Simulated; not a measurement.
**BaVO3: a scan of the volume**

Aim, for BaVO3: follow energy and moments against volume.

Method: DFT PBE, scalar-relativistic, plane waves, PAW.

### Step 1. The structure to begin with

It takes space group Pm-3m (No. 221, cubic). Conventional cell: a = 3.982 Å, b = 3.982 Å, c = 3.982 Å, α = 90.00°, β = 90.00°, γ = 90.00°. Ba (site symmetry m-3m) is surrounded by 12 O at 2.82 Å. Around V (site symmetry m-3m) lie 6 O at 1.99 Å. Around O (site symmetry 4/mmm) lie 2 V at 1.99 Å and 4 Ba at 2.82 Å.

As a file:

```
CELL_PARAMETERS angstrom
3.98249 0.00000 0.00000
0.00000 3.98249 0.00000
0.00000 0.00000 3.98249
ATOMIC_POSITIONS crystal
Ba 0.00000 0.00000 0.00000
V 0.50000 0.50000 0.50000
O 0.50000 0.00000 0.50000
O 0.00000 0.50000 0.50000
O 0.50000 0.50000 0.00000
```

The structure comes from the Materials Project (structure only); it is used as listed.

### Step 2. The base input

The input, input.yaml:

```yaml
crystal:
  lattice:
    - [3.982485, 0.0, 0.0]
    - [0.0, 3.982485, 0.0]
    - [0.0, 0.0, 3.982485]
  atoms:
    - { symbol: Ba, position: [0.0, 0.0, 0.0] }
    - { symbol: V, position: [0.5, 0.5, 0.5], spin: 0.55 }
    - { symbol: O, position: [0.5, 0.0, 0.5] }
    - { symbol: O, position: [0.0, 0.5, 0.5] }
    - { symbol: O, position: [0.5, 0.5, 0.0] }
basis:
  ecutwfc: 420
kpoints:
  mp_grid: { grid: [10, 10, 10] }
hamiltonian:
  xc: pbe
scf:
  occupations: { method: gaussian, width: 0.1 }
output:
  forces: true
  stress: true
  eigenvalues: true
  populations: true
magnetization:
  spin_polarized: true
```

It was run beforehand and gave: -2114.0316 eV/atom at zero smearing, pressure -4.06 GPa, largest force 0.000 eV/Å, no gap on the mesh, site moments V +0.34 μB, in 11 SCF cycles and 31 s.

### Step 3. V/V0 = 0.8, start: ferromagnetic

The input, input.yaml:

```yaml
crystal:
  lattice:
    - [3.6970115812, 0.0, 0.0]
    - [0.0, 3.6970115812, 0.0]
    - [0.0, 0.0, 3.6970115812]
  atoms:
    - { symbol: Ba, position: [0.0, 0.0, 0.0] }
    - { symbol: V, position: [0.5, 0.5, 0.5], spin: 2.0 }
    - { symbol: O, position: [0.5, 0.0, 0.5] }
    - { symbol: O, position: [0.0, 0.5, 0.5] }
    - { symbol: O, position: [0.5, 0.5, 0.0] }
basis:
  ecutwfc: 420
kpoints:
  mp_grid: { grid: [10, 10, 10] }
hamiltonian:
  xc: pbe
scf:
  occupations: { method: gaussian, width: 0.1 }
  lower_state_search: "off"
output:
  forces: true
  stress: true
  eigenvalues: true
  populations: true
  write_density: true
  write_potential: true
  elf: true
  volumetric_format: npy
magnetization:
  spin_polarized: true
```

Run with:

```bash
$ dft run input.yaml --threads 1 --pin off --max-ram 2560MiB --backend cpu --events-out ev --progress --plain --runs-dir out
```

Log, shortened:

```text
Warning: RAYON_NUM_THREADS=1 ignored (pool sized by the plan → 1); use --threads N
[...]
Pseudopotentials: kind: paw
Pseudopotential: Ba, paw, valence charge 10, recommended cutoff 420 eV (normal), Ba.paw
Pseudopotential: V, paw, valence charge 13, recommended cutoff 420 eV (normal), V.paw
Pseudopotential: O, paw, valence charge 6, recommended cutoff 420 eV (normal), O.paw
Functional definition: PBE
[...]
Crystal: 5 atoms, lattice volume = 50.530 Å³
Basis set: ecut = 420 eV, 1021 PW (Γ), exchange–correlation on 50×50×50 points (8 copies of the dense FFT grid, shifted against one another)
Bands: 27, of which v1, the nominal top of the filled ones, is band 21 counted from 1 (20 counted from 0)
Symmetry: 48 space group operations
Space group: Pm-3m (ITA 221), of the structure as read, at distance tolerance 3.7e-5 Å
Magnetic group: BNS 221.92 (UNI 1594), of the structure as read, at distance tolerance 3.7e-5 Å
k-points: 56 of 1000
[...]
Starting moments: Σ|m| = 2 μB on 1 of 5 sites
[...]
SCF iter   1: F=—  HF=-10568.410913 eV  |F-HF|=—  |Δ(HF+E_count)|=         —  Δρ=6.64e-2 (↑6.64e-2 ↓4.49e-2)  dr2=1.43e0  dr2_m=1.21e0  M=0.808 μB ∫|m|=1.001 μB  β_m=0.30  ethr=3.10e-3  ⟨swp⟩=7.7  Hψ=14841  notcnv=0
[...]
spin=Collinear: Kerker preconditioning applied to the charge; magnetization (m = ρ↑ − ρ↓) channel mixes plain (no charge-response kernel on spin).
[...]
SCF converged after 18 iterations
Magnetization: 0.1805 μB (20.5903 up, 20.4097 down)
Absolute magnetization: 0.1848 μB (∫|ρ↑−ρ↓|, with the PAW one-centre terms)
Spin contamination: 0.0004 ħ² per cell (⟨S²⟩ above its minimum at these occupations)
Per-site moments (μB) at R_I (Å): [(0.00010681116649942624, 1.0783500581665848), (0.12660477261426467, 0.7625086386225), (0.0009663442504332221, 0.7625086386225), (0.0009663442504332385, 0.7625086386225), (0.0009663442504333108, 0.7625086386225)]
Free energy (F): -10568.666488 eV
[...]
E sigma→0 (E₀):  -10568.661540 eV
Entropy (-TS):   -0.009897 eV (-1.979 meV/atom)
Fermi energy:    16.360802 eV
[...]
--- Forces (eV/Å), atoms counted from 1 ---
  atom   1  Ba    -0.00000000     0.00000000     0.00000000
  atom   2  V      0.00000000    -0.00000000    -0.00000000
  atom   3  O      0.00000000     0.00000000     0.00000000
  atom   4  O      0.00000000     0.00000000     0.00000000
  atom   5  O      0.00000000    -0.00000000     0.00000000
[...]
--- Stress (GPa, compression-positive) ---
       52.711811      -0.000000       0.000000
        0.000000      52.711811       0.000000
        0.000000       0.000000      52.711811
  P = ⅓ Tr σ = 52.7118 GPa (527.118 kbar)
--- Band table (eV; the first three rows and the last of 112) ---
[... band rows left out ...]
[...]
--- Löwdin populations: 5 sites ---
  site symbol       q [e]    m [muB]
     0     Ba      8.1603    -0.0003
     1      V     11.9177     0.1764
     2      O      6.8433     0.0004
     3      O      6.8433     0.0004
     4      O      6.8433     0.0004
  spilling = 0.009563 (of n_electrons = 41.000000)
```

Wall time 40 s (1 thread of Arm Neoverse N1, shared host); peak memory 0.41 GiB.

Site by site:

| atom | moment in the atom's sphere (μB) | Löwdin electrons |
| --- | --- | --- |
| Ba1 | 0.00 | 8.16 |
| V2 | 0.13 | 11.92 |
| O3 | 0.00 | 6.84 |
| O4 | 0.00 | 6.84 |
| O5 | 0.00 | 6.84 |

The Löwdin counts miss 0.39 of the 41 electrons, which the atomic orbitals do not span, so they are no charges.

Density in a lattice plane of the grid's cell (edges 3.70 and 3.70 Å, at 0.500 of the third edge), which holds V and O.

Ten even steps from '0' (0.06 e/Å³) to '9' (14.89 e/Å³):
```
000000001134443110000000
000000000122322100000000
000000000011111000000000
000000000000000000000000
000000000000000000000000
000000000001110000000000
111000000112221100000011
322100001245554210000122
443210001368886310001234
443210002479997420001234
443210001368886310001234
322100001245554210000122
111000000112221100000011
000000000001110000000000
000000000000000000000000
000000000000000000000000
000000000011111000000000
000000000122322100000000
000000001134443110000000
000000001234443210000000
```
Columns run along the first of these edges and rows up along the second, over one cell in 24 and 20 even steps from the bottom left corner. Atoms in the plane (fractional): V at (0.50, 0.50), O at (0.00, 0.50), O at (0.50, 0.00).

ELF in the same plane.

Ten even steps from '0' (0.02) to '9' (0.81):
```
000013689986668998631000
000002579999899997520000
000001358999999985310000
322110134566766543101122
765421111222222211112456
998753111233333211135789
999974212467776421247999
899995224789998742259999
568996235899899853269986
357996236898889863269975
568996235899899853269986
899995224789998742259999
999974212467776421247999
998753111233333211135789
765421111222222211112456
322110134566766543101122
000001358999999985310000
000002579999899997520000
000013689986668998631000
000013799974347999731000
```
Columns run along the first of these edges and rows up along the second, over one cell in 24 and 20 even steps from the bottom left corner. Atoms in the plane (fractional): V at (0.50, 0.50), O at (0.00, 0.50), O at (0.50, 0.00).

Both are smooth fields of the valence electrons: close to the nuclei they are not physical.

Spin density (up less down) in a lattice plane of the grid's cell (edges 3.70 and 3.70 Å, at 0.500 of the third edge), which holds V and O.

Ten even steps from ' ' (0.00 e/Å³) to '@' (0.20 e/Å³):
```
                                                
                                                
                                                
                                                
                                                
                                                
                ....::......::....              
                ..::====++====::..              
                ..--++##%%##++--..              
                ..--**@@@@@@**--..              
                ..--++##%%##++--..              
                ..::====++====::..              
                ....::......::....              
                                                
                                                
                                                
                                                
                                                
                                                
                                                
```
Columns run along the first of these edges and rows up along the second, over one cell in 24 and 20 even steps from the bottom left corner. Atoms in the plane (fractional): V at (0.50, 0.50), O at (0.00, 0.50), O at (0.50, 0.00).

Maxima of ELF outside the ion cores: 0.82 in the shell around O, 0.6 Å from O.

This run gives -2113.7323 eV/atom at zero smearing, pressure 52.71 GPa and no gap on the mesh. Site moments in spheres: V +0.13 μB; cell moment 0.18 μB. The log warns that the starting moments were lost.

### Step 4. V/V0 = 0.86, start: ferromagnetic

Edit input.yaml of step 3 so:

```diff
@@ -2,5 +2,5 @@
   lattice:
-    - [3.6970115812, 0.0, 0.0]
-    - [0.0, 3.6970115812, 0.0]
-    - [0.0, 0.0, 3.6970115812]
+    - [3.7872179512, 0.0, 0.0]
+    - [0.0, 3.7872179512, 0.0]
+    - [0.0, 0.0, 3.7872179512]
   atoms:
@@ -25,6 +25,2 @@
   populations: true
-  write_density: true
-  write_potential: true
-  elf: true
-  volumetric_format: npy
 magnetization:
```

Run with:

```bash
$ dft run input.yaml --threads 1 --pin off --max-ram 2560MiB --backend cpu --events-out ev --progress --plain --runs-dir out
```

Log, shortened:

```text
[...]
SCF converged after 18 iterations
Magnetization: 0.2570 μB (20.6285 up, 20.3715 down)
Absolute magnetization: 0.2669 μB (∫|ρ↑−ρ↓|, with the PAW one-centre terms)
Spin contamination: 0.0010 ħ² per cell (⟨S²⟩ above its minimum at these occupations)
Per-site moments (μB) at R_I (Å): [(-1.4736480470287977e-5, 1.1046615917390392), (0.18941436525875507, 0.781113702435), (-0.00030235135034047263, 0.781113702435), (-0.00030235135034020364, 0.781113702435), (-0.00030235135034039983, 0.781113702435)]
Free energy (F): -10569.609320 eV
[...]
E sigma→0 (E₀):  -10569.605231 eV
Entropy (-TS):   -0.008179 eV (-1.636 meV/atom)
Fermi energy:    14.926048 eV
[...]
--- Forces (eV/Å), atoms counted from 1 ---
  atom   1  Ba    -0.00000000     0.00000000     0.00000000
  atom   2  V      0.00000000    -0.00000000     0.00000000
  atom   3  O      0.00000000    -0.00000000     0.00000000
  atom   4  O      0.00000000     0.00000000     0.00000000
  atom   5  O      0.00000000    -0.00000000     0.00000000
[...]
--- Stress (GPa, compression-positive) ---
       28.406556       0.000000       0.000000
       -0.000000      28.406556       0.000000
       -0.000000       0.000000      28.406556
  P = ⅓ Tr σ = 28.4066 GPa (284.066 kbar)
--- Band table (eV; the first three rows and the last of 112) ---
  k-point 0 ↑: bands = ["-50.9297", "-24.7956", "-24.7956", "-24.7956", "-11.6025", "-4.6411", "-3.9876", "-3.9876", "3.1637", "3.1637", "3.1637", "10.1978", "10.1978", "10.1978", "11.2207", "11.2207", "11.2207", "12.7040", "12.7040", "12.7040", "13.7573", "13.7573", "13.7573", "16.3446", [...]
--- Löwdin populations: 5 sites ---
  site symbol       q [e]    m [muB]
     0     Ba      8.1795    -0.0004
     1      V     11.8795     0.2580
     2      O      6.8542    -0.0015
     3      O      6.8542    -0.0015
     4      O      6.8542    -0.0015
  spilling = 0.009231 (of n_electrons = 41.000000)
```

Run time: 37 s. Hardware: 1 thread of Arm Neoverse N1, shared host; peak memory 0.42 GiB.

Result: -2113.9210 eV/atom at zero smearing, pressure 28.41 GPa and no gap on the mesh. Site moments in spheres: V +0.19 μB; cell moment 0.26 μB.

### Step 5. V/V0 = 0.92, start: ferromagnetic

Edit input.yaml of step 4 so:

```diff
@@ -2,5 +2,5 @@
   lattice:
-    - [3.7872179512, 0.0, 0.0]
-    - [0.0, 3.7872179512, 0.0]
-    - [0.0, 0.0, 3.7872179512]
+    - [3.8733204116, 0.0, 0.0]
+    - [0.0, 3.8733204116, 0.0]
+    - [0.0, 0.0, 3.8733204116]
   atoms:
```

Run with:

```bash
$ dft run input.yaml --threads 1 --pin off --max-ram 2560MiB --backend cpu --events-out ev --progress --plain --runs-dir out
```

Log, shortened:

```text
Warning: RAYON_NUM_THREADS=1 ignored (pool sized by the plan → 1); use --threads N
[...]
[... 5 set-up lines as earlier in the session ...]
[...]
Crystal: 5 atoms, lattice volume = 58.110 Å³
Basis set: ecut = 420 eV, 1141 PW (Γ), exchange–correlation on 54×54×54 points (8 copies of the dense FFT grid, shifted against one another)
Bands: 27, of which v1, the nominal top of the filled ones, is band 21 counted from 1 (20 counted from 0)
[... 1 set-up line as earlier in the session ...]
Space group: Pm-3m (ITA 221), of the structure as read, at distance tolerance 3.9e-5 Å
Magnetic group: BNS 221.92 (UNI 1594), of the structure as read, at distance tolerance 3.9e-5 Å
[...]
Free energy (F): -10570.066716 eV
[...]
E sigma→0 (E₀):  -10570.062889 eV
Entropy (-TS):   -0.007654 eV (-1.531 meV/atom)
Fermi energy:    13.664279 eV
[...]
--- Forces (eV/Å), atoms counted from 1 ---
  atom   1  Ba    -0.00000000    -0.00000000    -0.00000000
  atom   2  V     -0.00000000    -0.00000000    -0.00000000
  atom   3  O      0.00000000    -0.00000000    -0.00000000
  atom   4  O      0.00000000     0.00000000     0.00000000
  atom   5  O      0.00000000    -0.00000000     0.00000000
[...]
--- Stress (GPa, compression-positive) ---
       11.254075       0.000000       0.000000
       -0.000000      11.254075       0.000000
        0.000000       0.000000      11.254075
  P = ⅓ Tr σ = 11.2541 GPa (112.541 kbar)
--- Band table (eV; the first three rows and the last of 112) ---
[... band rows left out ...]
[...]
--- Löwdin populations: 5 sites ---
  site symbol       q [e]    m [muB]
     0     Ba      8.1952    -0.0003
     1      V     11.8482     0.3115
     2      O      6.8627    -0.0043
     3      O      6.8627    -0.0043
     4      O      6.8627    -0.0043
  spilling = 0.008991 (of n_electrons = 41.000000)
```

Wall time 41 s (1 thread of Arm Neoverse N1, shared host); peak memory 0.41 GiB.

This run gives -2114.0126 eV/atom at zero smearing, pressure 11.25 GPa and no gap on the mesh. Site moments in spheres: V +0.23 μB; cell moment 0.30 μB.

### Step 6. V/V0 = 0.96, start: ferromagnetic

Edit input.yaml of step 5 so:

```diff
@@ -2,5 +2,5 @@
   lattice:
-    - [3.8733204116, 0.0, 0.0]
-    - [0.0, 3.8733204116, 0.0]
-    - [0.0, 0.0, 3.8733204116]
+    - [3.9286610371, 0.0, 0.0]
+    - [0.0, 3.9286610371, 0.0]
+    - [0.0, 0.0, 3.9286610371]
   atoms:
```

Run with:

```bash
$ dft run input.yaml --threads 1 --pin off --max-ram 2560MiB --backend cpu --events-out ev --progress --plain --runs-dir out
```

Log, shortened:

```text
[...]
SCF converged after 20 iterations
Magnetization: 0.3445 μB (20.6723 up, 20.3277 down)
Absolute magnetization: 0.3762 μB (∫|ρ↑−ρ↓|, with the PAW one-centre terms)
Spin contamination: 0.0024 ħ² per cell (⟨S²⟩ above its minimum at these occupations)
Per-site moments (μB) at R_I (Å): [(-0.000193865259775853, 1.1459179298806736), (0.27384728317334955, 0.810286338901875), (-0.004502789718582597, 0.810286338901875), (-0.004502789718582435, 0.810286338901875), (-0.004502789718582488, 0.810286338901875)]
Free energy (F): -10570.174219 eV
[...]
E sigma→0 (E₀):  -10570.170538 eV
Entropy (-TS):   -0.007362 eV (-1.472 meV/atom)
Fermi energy:    12.905730 eV
[...]
--- Forces (eV/Å), atoms counted from 1 ---
  atom   1  Ba    -0.00000000    -0.00000000    -0.00000000
  atom   2  V      0.00000000    -0.00000000    -0.00000000
  atom   3  O      0.00000000    -0.00000000     0.00000000
  atom   4  O      0.00000000    -0.00000000     0.00000000
  atom   5  O      0.00000000     0.00000000     0.00000000
[...]
--- Stress (GPa, compression-positive) ---
        2.708979       0.000000      -0.000000
        0.000000       2.708979       0.000000
        0.000000      -0.000000       2.708979
  P = ⅓ Tr σ = 2.7090 GPa (27.090 kbar)
--- Band table (eV; the first three rows and the last of 112) ---
  k-point 0 ↑: bands = ["-53.0881", "-26.8932", "-26.8932", "-26.8932", "-13.5090", "-6.1713", "-5.3992", "-5.3992", "1.2761", "1.2761", "1.2761", "8.3762", "8.3762", "8.3762", "9.7092", "9.7092", "9.7092", "10.8275", "10.8275", "10.8275", "11.8202", "11.8202", "11.8202", "13.9147", [...]
--- Löwdin populations: 5 sites ---
  site symbol       q [e]    m [muB]
     0     Ba      8.2042    -0.0003
     1      V     11.8303     0.3612
     2      O      6.8673    -0.0069
     3      O      6.8673    -0.0069
     4      O      6.8673    -0.0069
  spilling = 0.008871 (of n_electrons = 41.000000)
```

It took 46 s on 1 thread of Arm Neoverse N1, shared host; peak memory 0.42 GiB.

Result: -2114.0341 eV/atom at zero smearing, pressure 2.71 GPa and no gap on the mesh. Site moments in spheres: V +0.27 μB; cell moment 0.34 μB.

### Step 7. V/V0 = 1.04, start: ferromagnetic

Edit input.yaml of step 6 so:

```diff
@@ -2,5 +2,5 @@
   lattice:
-    - [3.9286610371, 0.0, 0.0]
-    - [0.0, 3.9286610371, 0.0]
-    - [0.0, 0.0, 3.9286610371]
+    - [4.0348921283, 0.0, 0.0]
+    - [0.0, 4.0348921283, 0.0]
+    - [0.0, 0.0, 4.0348921283]
   atoms:
```

Run with:

```bash
$ dft run input.yaml --threads 1 --pin off --max-ram 2560MiB --backend cpu --events-out ev --progress --plain --runs-dir out
```

Log, shortened:

```text
Warning: RAYON_NUM_THREADS=1 ignored (pool sized by the plan → 1); use --threads N
[...]
[... 5 set-up lines as earlier in the session ...]
[...]
Crystal: 5 atoms, lattice volume = 65.689 Å³
Basis set: ecut = 420 eV, 1309 PW (Γ), exchange–correlation on 54×54×54 points (8 copies of the dense FFT grid, shifted against one another)
Bands: 27, of which v1, the nominal top of the filled ones, is band 21 counted from 1 (20 counted from 0)
[... 1 set-up line as earlier in the session ...]
Space group: Pm-3m (ITA 221), of the structure as read, at distance tolerance 4.0e-5 Å
Magnetic group: BNS 221.92 (UNI 1594), of the structure as read, at distance tolerance 4.0e-5 Å
[...]
Free energy (F): -10570.053332 eV
[...]
E sigma→0 (E₀):  -10570.050006 eV
Entropy (-TS):   -0.006652 eV (-1.330 meV/atom)
Fermi energy:    11.518315 eV
[...]
--- Forces (eV/Å), atoms counted from 1 ---
  atom   1  Ba     0.00000000     0.00000000     0.00000000
  atom   2  V      0.00000000     0.00000000     0.00000000
  atom   3  O      0.00000000     0.00000000     0.00000000
  atom   4  O      0.00000000    -0.00000000     0.00000000
  atom   5  O      0.00000000     0.00000000    -0.00000000
[...]
--- Stress (GPa, compression-positive) ---
       -9.455383       0.000000       0.000000
       -0.000000      -9.455383       0.000000
        0.000000       0.000000      -9.455383
  P = ⅓ Tr σ = -9.4554 GPa (-94.554 kbar)
--- Band table (eV; the first three rows and the last of 112) ---
[... band rows left out ...]
[...]
--- Löwdin populations: 5 sites ---
  site symbol       q [e]    m [muB]
     0     Ba      8.2199    -0.0003
     1      V     11.7996     0.4943
     2      O      6.8746    -0.0145
     3      O      6.8746    -0.0145
     4      O      6.8746    -0.0145
  spilling = 0.008698 (of n_electrons = 41.000000)
```

It took 3.2 min on 1 thread of Arm Neoverse N1, shared host; peak memory 0.69 GiB.

Read-out: -2114.0100 eV/atom at zero smearing, pressure -9.46 GPa and no gap on the mesh. Site moments in spheres: V +0.38 μB; cell moment 0.46 μB.

### Step 8. V/V0 = 1.1, start: ferromagnetic

Edit input.yaml of step 7 so:

```diff
@@ -2,5 +2,5 @@
   lattice:
-    - [4.0348921283, 0.0, 0.0]
-    - [0.0, 4.0348921283, 0.0]
-    - [0.0, 0.0, 4.0348921283]
+    - [4.1110400756, 0.0, 0.0]
+    - [0.0, 4.1110400756, 0.0]
+    - [0.0, 0.0, 4.1110400756]
   atoms:
```

Run with:

```bash
$ dft run input.yaml --threads 1 --pin off --max-ram 2560MiB --backend cpu --events-out ev --progress --plain --runs-dir out
```

Log, shortened:

```text
[...]
SCF converged after 16 iterations
an eigenvalue changed by more than its tolerance at an iteration that met the thresholds in force, so the SCF went on 1 time: the last check found none over its tolerance
Magnetization: 0.9925 μB (20.9963 up, 20.0037 down)
Absolute magnetization: 1.2234 μB (∫|ρ↑−ρ↓|, with the PAW one-centre terms)
Spin contamination: 0.0283 ħ² per cell (⟨S²⟩ above its minimum at these occupations)
Per-site moments (μB) at R_I (Å): [(-0.0008940924015643681, 1.199114530014397), (0.8727572501576557, 0.8479020155925001), (-0.0343957336210301, 0.8479020155925001), (-0.034395733621030565, 0.8479020155925001), (-0.03439573362103022, 0.8479020155925001)]
Free energy (F): -10569.768512 eV
[...]
E sigma→0 (E₀):  -10569.762057 eV
Entropy (-TS):   -0.012909 eV (-2.582 meV/atom)
Fermi energy:    10.474083 eV
[...]
--- Forces (eV/Å), atoms counted from 1 ---
  atom   1  Ba     0.00000000    -0.00000000     0.00000000
  atom   2  V      0.00000000    -0.00000000    -0.00000000
  atom   3  O      0.00000000    -0.00000000     0.00000000
  atom   4  O      0.00000000    -0.00000000    -0.00000000
  atom   5  O      0.00000000    -0.00000000     0.00000000
[...]
--- Stress (GPa, compression-positive) ---
      -14.620459       0.000000       0.000000
        0.000000     -14.620459       0.000000
        0.000000       0.000000     -14.620459
  P = ⅓ Tr σ = -14.6205 GPa (-146.205 kbar)
--- Band table (eV; the first three rows and the last of 112) ---
[... band rows left out ...]
[...]
--- Löwdin populations: 5 sites ---
  site symbol       q [e]    m [muB]
     0     Ba      8.2311    -0.0007
     1      V     11.7505     1.1184
     2      O      6.8870    -0.0454
     3      O      6.8870    -0.0454
     4      O      6.8870    -0.0454
  spilling = 0.008715 (of n_electrons = 41.000000)
```

It took 41 s on 1 thread of Arm Neoverse N1, shared host; peak memory 0.44 GiB.

This run gives -2113.9524 eV/atom at zero smearing, pressure -14.62 GPa and no gap on the mesh. Site moments in spheres: V +0.87 μB; cell moment 0.99 μB.

(Continued in part 2 of 2.)
